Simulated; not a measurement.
# TiC: an energy map of one atom

This session takes TiC and sets out to map the energy of atom 2 (C) over a plane.

Program: an electronic-structure code. Level of theory: DFT r2SCAN, scalar-relativistic, plane waves, PAW. These are calculated values, not measurements.

**1. The system as given**

The structure is cubic, space group Fm-3m (No. 225). Conventional cell: a = 4.328 Å, b = 4.328 Å, c = 4.328 Å, α = 90.00°, β = 90.00°, γ = 90.00°. Ti (site symmetry m-3m) has 6 C at 2.16 Å in its first shell of neighbours. C (site symmetry m-3m) is surrounded by 6 Ti at 2.16 Å.

Coordinates:

```cif
data_structure
_symmetry_space_group_name_H-M 'Fm-3m'
_symmetry_Int_Tables_number 225
_cell_length_a 4.3280
_cell_length_b 4.3280
_cell_length_c 4.3280
_cell_angle_alpha 90.000
_cell_angle_beta 90.000
_cell_angle_gamma 90.000
_cell_volume 81.07
loop_
_atom_site_label
_atom_site_type_symbol
_atom_site_symmetry_multiplicity
_atom_site_Wyckoff_symbol
_atom_site_fract_x
_atom_site_fract_y
_atom_site_fract_z
_atom_site_occupancy
Ti1 Ti 4 a 0.00000 0.00000 0.00000 1
C1 C 4 b 0.50000 0.00000 0.00000 1
```

No relaxation comes first: the listed cell is the starting point.

**2. The reference cell**

The reference gives a free energy of -2758.0168 eV, pressure -0.03 GPa, largest force 0.000 eV/Å and gap on the mesh none (metal). It was computed beforehand with the settings of the runs below.

**3. Next: an energy map of one atom**

Atom 2 (C) is moved by p along (1.000, 0.000, 0.000) and q along (0.000, 1.000, 0.000) (Å), all else fixed; its images in the other cells move with it. Points alike by symmetry are run once.

**4. p = -0.300, q = -0.300**

Input file input.yaml:

```yaml
crystal:
  lattice:
    - [0.0, 2.164, 2.164]
    - [2.164, 0.0, 2.164]
    - [2.164, 2.164, 0.0]
  atoms:
    - { symbol: Ti, position: [0.0, 0.0, 0.0] }
    - { symbol: C, position: [0.5, 0.5, 0.3613678373] }
basis:
  ecutwfc: 500
kpoints:
  mp_grid: { grid: [18, 18, 18] }
hamiltonian:
  xc: r2scan
scf:
  occupations: { method: gaussian, width: 0.15 }
output:
  forces: true
  stress: true
  eigenvalues: true
```

Launch:

```console
$ dft run input.yaml --threads 1 --pin off --max-ram 2560MiB --backend cpu --events-out ev --progress --plain --runs-dir out
```

The program printed, cut to the lines that bear on the results:

```text
Warning: RAYON_NUM_THREADS=1 ignored (pool sized by the plan → 1); use --threads N
[...]
Pseudopotentials: kind: paw
Pseudopotential: Ti, paw, valence charge 12, recommended cutoff 500 eV (meta_gga), Ti.paw
Pseudopotential: C, paw, valence charge 4, recommended cutoff 500 eV (meta_gga), C.paw
Functional definition: r2SCAN
[...]
Crystal: 2 atoms, lattice volume = 20.268 Å³
Basis set: ecut = 500 eV, 531 PW (Γ), exchange–correlation on 96×96×96 points (64 copies of the dense FFT grid, shifted against one another)
Bands: 12, of which v1, the nominal top of the filled ones, is band 8 counted from 1 (7 counted from 0)
Symmetry: 4 space group operations
Space group: Imm2 (ITA 44), of the structure as read, at distance tolerance 2.7e-5 Å
k-points: 865 of 5832 (time reversal used)
[...]
SCF iter   1: F=—  HF=-2757.161232 eV  |F-HF|=—  |Δ(HF+E_count)|=         —  Δρ=2.07e-2  dr2=9.47e-2  dr2_τ=1.87e-1  ethr=1.77e-3  ⟨swp⟩=4.5  Hψ=54481  notcnv=0
[...]
SCF iter   8: F=-2757.217619 eV  HF=-2757.217619 eV  |F-HF|=9.55e-12  |Δ(HF+E_count)|=   6.02e-9  Δρ=1.83e-6  dr2=4.58e-10  dr2_τ=6.51e-11  ethr=4.97e-11  ⟨swp⟩=2.2  Hψ=36566  notcnv=0
the search or the solves at the SCF's close seem to have found levels that the self-consistency loop had missed (the run counts 1). By its estimate they hold under 1e-12 electrons; where the run keeps them, the occupations were computed again with them
[...]
SCF converged after 8 iterations
Free energy (F): -2757.217619 eV
[...]
E sigma→0 (E₀):  -2757.217618 eV
Entropy (-TS):   -0.000002 eV (-0.001 meV/atom)
Fermi energy:    14.849458 eV
[...]
--- Forces (eV/Å), atoms counted from 1 ---
  atom   1  Ti    -2.92054019    -2.92054019     0.00000000
  atom   2  C      2.92055147     2.92055147     0.00000000
[...]
--- Stress (GPa, compression-positive) ---
       30.812223      -9.624482       0.000000
       -9.624482      30.812223       0.000000
       -0.000000       0.000000       1.259117
  P = ⅓ Tr σ = 20.9612 GPa (209.612 kbar)
--- Band table (eV; the first three rows and the last of 865) ---
  k-point 0: bands = ["-44.0809", "-19.1004", "-19.0894", "-19.0824", "1.7136", "13.1889", "13.6493", "13.7476", "15.6122", "16.4636", "18.9643", "20.2731"]
[...]
```

It took 46 s on 1 thread of Intel Xeon at 2.70GHz, shared host; peak memory 0.71 GiB.

**5. At p = -0.300, q = 0.000**

input.yaml: that of step 4 with these lines changed.

```diff
@@ -7,3 +7,3 @@
     - { symbol: Ti, position: [0.0, 0.0, 0.0] }
-    - { symbol: C, position: [0.5, 0.5, 0.3613678373] }
+    - { symbol: C, position: [0.5693160813, 0.4306839187, 0.4306839187] }
 basis:
```

Launch:

```console
$ dft run input.yaml --threads 1 --pin off --max-ram 2560MiB --backend cpu --events-out ev --progress --plain --runs-dir out
```

The program printed, cut to the lines that bear on the results:

```text
[...]
SCF converged after 7 iterations
Free energy (F): -2757.572339 eV
[...]
E sigma→0 (E₀):  -2757.571586 eV
Entropy (-TS):   -0.001506 eV (-0.753 meV/atom)
Fermi energy:    14.694538 eV
[...]
--- Forces (eV/Å), atoms counted from 1 ---
  atom   1  Ti    -3.42596916    -0.00000000     0.00000000
  atom   2  C      3.42598574     0.00000000     0.00000000
[...]
--- Stress (GPa, compression-positive) ---
       32.421206       0.000000       0.000000
        0.000000       1.087234       0.000000
        0.000000       0.000000       1.087234
  P = ⅓ Tr σ = 11.5319 GPa (115.319 kbar)
--- Band table (eV; the first three rows and the last of 480) ---
  k-point 0: bands = ["-44.1369", "-19.1458", "-19.1184", "-19.1184", "1.6475", "14.1113", "14.1374", "14.1374", "15.7039", "16.5970", "18.2631", "18.2631"]
[...]
```

Run time: 20 s. Hardware: 1 thread of Intel Xeon at 2.70GHz, shared host; peak memory 0.56 GiB.

**6. Point p = -0.300, q = -0.150**

input.yaml: that of step 5 with these lines changed.

```diff
@@ -7,3 +7,3 @@
     - { symbol: Ti, position: [0.0, 0.0, 0.0] }
-    - { symbol: C, position: [0.5693160813, 0.4306839187, 0.4306839187] }
+    - { symbol: C, position: [0.5346580407, 0.4653419593, 0.396025878] }
 basis:
```

Launch:

```console
$ dft run input.yaml --threads 1 --pin off --max-ram 2560MiB --backend cpu --events-out ev --progress --plain --runs-dir out
```

The program printed, cut to the lines that bear on the results:

```text
Warning: RAYON_NUM_THREADS=1 ignored (pool sized by the plan → 1); use --threads N
[...]
[... 4 set-up lines as earlier in the session ...]
[...]
Crystal: 2 atoms, lattice volume = 20.268 Å³
Basis set: ecut = 500 eV, 531 PW (Γ), exchange–correlation on 96×96×96 points (64 copies of the dense FFT grid, shifted against one another)
Bands: 12, of which v1, the nominal top of the filled ones, is band 8 counted from 1 (7 counted from 0)
Symmetry: 2 space group operations
Space group: Cm (ITA 8), of the structure as read, at distance tolerance 2.7e-5 Å
k-points: 1550 of 5832 (time reversal used)
[...]
SCF iter   1: F=—  HF=-2757.444139 eV  |F-HF|=—  |Δ(HF+E_count)|=         —  Δρ=1.96e-2  dr2=8.37e-2  dr2_τ=1.70e-1  ethr=1.77e-3  ⟨swp⟩=4.5  Hψ=97180  notcnv=0
[...]
SCF iter   8: F=-2757.500704 eV  HF=-2757.500704 eV  |F-HF|=2.18e-11  |Δ(HF+E_count)|=   4.40e-9  Δρ=2.04e-6  dr2=5.87e-10  dr2_τ=7.16e-11  ethr=3.55e-11  ⟨swp⟩=2.1  Hψ=64135  notcnv=0
[...]
SCF converged after 8 iterations
Free energy (F): -2757.500704 eV
[...]
E sigma→0 (E₀):  -2757.500577 eV
Entropy (-TS):   -0.000254 eV (-0.127 meV/atom)
Fermi energy:    14.759165 eV
[...]
--- Forces (eV/Å), atoms counted from 1 ---
  atom   1  Ti    -3.28098436    -1.02616778     0.00000000
  atom   2  C      3.28101000     1.02617008     0.00000000
[...]
--- Stress (GPa, compression-positive) ---
       31.888351      -4.889209       0.000000
       -4.889208       8.217346       0.000000
        0.000000       0.000000       1.000754
  P = ⅓ Tr σ = 13.7022 GPa (137.022 kbar)
--- Band table (eV; the first three rows and the last of 1550) ---
  k-point 0: bands = ["-44.1261", "-19.1354", "-19.1175", "-19.1094", "1.6651", "13.7554", "14.0396", "14.0902", "15.6590", "16.4594", "18.4575", "18.9270"]
[...]
```

Run time: 66 s. Hardware: 1 thread of Intel Xeon at 2.70GHz, shared host; peak memory 0.93 GiB.

**7. At p = -0.150, q = 0.000**

input.yaml: that of step 6 with these lines changed.

```diff
@@ -7,3 +7,3 @@
     - { symbol: Ti, position: [0.0, 0.0, 0.0] }
-    - { symbol: C, position: [0.5346580407, 0.4653419593, 0.396025878] }
+    - { symbol: C, position: [0.5346580407, 0.4653419593, 0.4653419593] }
 basis:
```

Launch:

```console
$ dft run input.yaml --threads 1 --pin off --max-ram 2560MiB --backend cpu --events-out ev --progress --plain --runs-dir out
```

The program printed, cut to the lines that bear on the results:

```text
Warning: RAYON_NUM_THREADS=1 ignored (pool sized by the plan → 1); use --threads N
[...]
[... 4 set-up lines as earlier in the session ...]
[...]
Crystal: 2 atoms, lattice volume = 20.268 Å³
Basis set: ecut = 500 eV, 531 PW (Γ), exchange–correlation on 96×96×96 points (64 copies of the dense FFT grid, shifted against one another)
Bands: 12, of which v1, the nominal top of the filled ones, is band 8 counted from 1 (7 counted from 0)
Symmetry: 8 space group operations
Space group: I4mm (ITA 107), of the structure as read, at distance tolerance 2.7e-5 Å
k-points: 480 of 5832 (time reversal used)
[...]
SCF iter   1: F=—  HF=-2757.861761 eV  |F-HF|=—  |Δ(HF+E_count)|=         —  Δρ=1.87e-2  dr2=7.57e-2  dr2_τ=1.45e-1  ethr=1.77e-3  ⟨swp⟩=4.5  Hψ=29920  notcnv=0
[...]
SCF iter   7: F=-2757.916982 eV  HF=-2757.916982 eV  |F-HF|=1.71e-9  |Δ(HF+E_count)|=   3.65e-8  Δρ=3.26e-6  dr2=1.59e-9  dr2_τ=1.90e-10  ethr=1.94e-10  ⟨swp⟩=2.6  Hψ=19531  notcnv=0
[...]
SCF converged after 7 iterations
Free energy (F): -2757.916982 eV
[...]
E sigma→0 (E₀):  -2757.916095 eV
Entropy (-TS):   -0.001772 eV (-0.886 meV/atom)
Fermi energy:    14.874173 eV
[...]
--- Forces (eV/Å), atoms counted from 1 ---
  atom   1  Ti    -1.34013069    -0.00000000     0.00000000
  atom   2  C      1.34012814     0.00000000     0.00000000
[...]
--- Stress (GPa, compression-positive) ---
        7.127241       0.000000       0.000000
        0.000000       0.447063       0.000000
        0.000000       0.000000       0.447063
  P = ⅓ Tr σ = 2.6738 GPa (26.738 kbar)
--- Band table (eV; the first three rows and the last of 480) ---
  k-point 0: bands = ["-44.1943", "-19.1652", "-19.1652", "-19.1638", "1.5656", "15.0015", "15.0015", "15.2016", "15.6477", "16.5391", "17.1749", "17.1749"]
[...]
```

Run time: 19 s. Hardware: 1 thread of Intel Xeon at 2.70GHz, shared host; peak memory 0.56 GiB.

**8. At p = -0.150, q = -0.150**

input.yaml: that of step 7 with these lines changed.

```diff
@@ -7,3 +7,3 @@
     - { symbol: Ti, position: [0.0, 0.0, 0.0] }
-    - { symbol: C, position: [0.5346580407, 0.4653419593, 0.4653419593] }
+    - { symbol: C, position: [0.5, 0.5, 0.4306839187] }
 basis:
```

Launch:

```console
$ dft run input.yaml --threads 1 --pin off --max-ram 2560MiB --backend cpu --events-out ev --progress --plain --runs-dir out
```

The program printed, cut to the lines that bear on the results:

```text
[...]
SCF converged after 7 iterations
Free energy (F): -2757.826392 eV
[...]
E sigma→0 (E₀):  -2757.825692 eV
Entropy (-TS):   -0.001399 eV (-0.699 meV/atom)
Fermi energy:    14.935525 eV
[...]
--- Forces (eV/Å), atoms counted from 1 ---
  atom   1  Ti    -1.24704063    -1.24704063     0.00000000
  atom   2  C      1.24704274     1.24704274     0.00000000
[...]
--- Stress (GPa, compression-positive) ---
        7.641338      -2.947825       0.000000
       -2.947825       7.641338       0.000000
       -0.000000      -0.000000       0.454664
  P = ⅓ Tr σ = 5.2458 GPa (52.458 kbar)
--- Band table (eV; the first three rows and the last of 865) ---
  k-point 0: bands = ["-44.1805", "-19.1608", "-19.1552", "-19.1525", "1.5908", "14.5128", "14.6960", "14.9172", "15.6230", "16.3084", "17.5827", "18.1390"]
[...]
```

Wall time 34 s (1 thread of Intel Xeon at 2.70GHz, shared host); peak memory 0.7 GiB.

**9. All points together**

Energy above the undisturbed cell in eV/cell; points alike by symmetry are filled in, and a dash was not computed:

```
 p \ q  -0.300  -0.150  0.000  0.150  0.300
-0.300   0.799   0.516  0.444  0.516  0.799
-0.150   0.516   0.190  0.100  0.190  0.516
 0.000   0.444   0.100  0.000  0.100  0.444
 0.150   0.516   0.190  0.100  0.190  0.516
 0.300   0.799   0.516  0.444  0.516  0.799
```

Pressure in GPa:

| p \ q | -0.300 | -0.150 | 0.000 | 0.150 | 0.300 |
| --- | --- | --- | --- | --- | --- |
| -0.300 | 21.0 | 13.7 | 11.5 | 13.7 | 21.0 |
| -0.150 | 13.7 | 5.2 | 2.7 | 5.2 | 13.7 |
| 0.000 | 11.5 | 2.7 | 0.0 | 2.7 | 11.5 |
| 0.150 | 13.7 | 5.2 | 2.7 | 5.2 | 13.7 |
| 0.300 | 21.0 | 13.7 | 11.5 | 13.7 | 21.0 |

Gap on the mesh in eV:

| p \ q | -0.300 | -0.150 | 0.000 | 0.150 | 0.300 |
| --- | --- | --- | --- | --- | --- |
| -0.300 | 0.66 | 0.21 | 0.00 | 0.21 | 0.66 |
| -0.150 | 0.21 | 0.00 | 0.00 | 0.00 | 0.21 |
| 0.000 | 0.00 | 0.00 | 0.00 | 0.00 | 0.00 |
| 0.150 | 0.21 | 0.00 | 0.00 | 0.00 | 0.21 |
| 0.300 | 0.66 | 0.21 | 0.00 | 0.21 | 0.66 |


**10. What came out**

| quantity | value |
| --- | --- |
| highest point | 0.799 eV/cell at (p, q) = (-0.300, -0.300) |
| lowest point away from the origin | 0.100 eV/cell at (-0.150, 0.000) |

No computed point lies below the origin. The gap on the mesh runs from 0.00 to 0.66 eV over the map.

The gaps are Kohn-Sham values of a semilocal functional, not quasiparticle or optical gaps. Such gaps usually fall short of the measured ones.
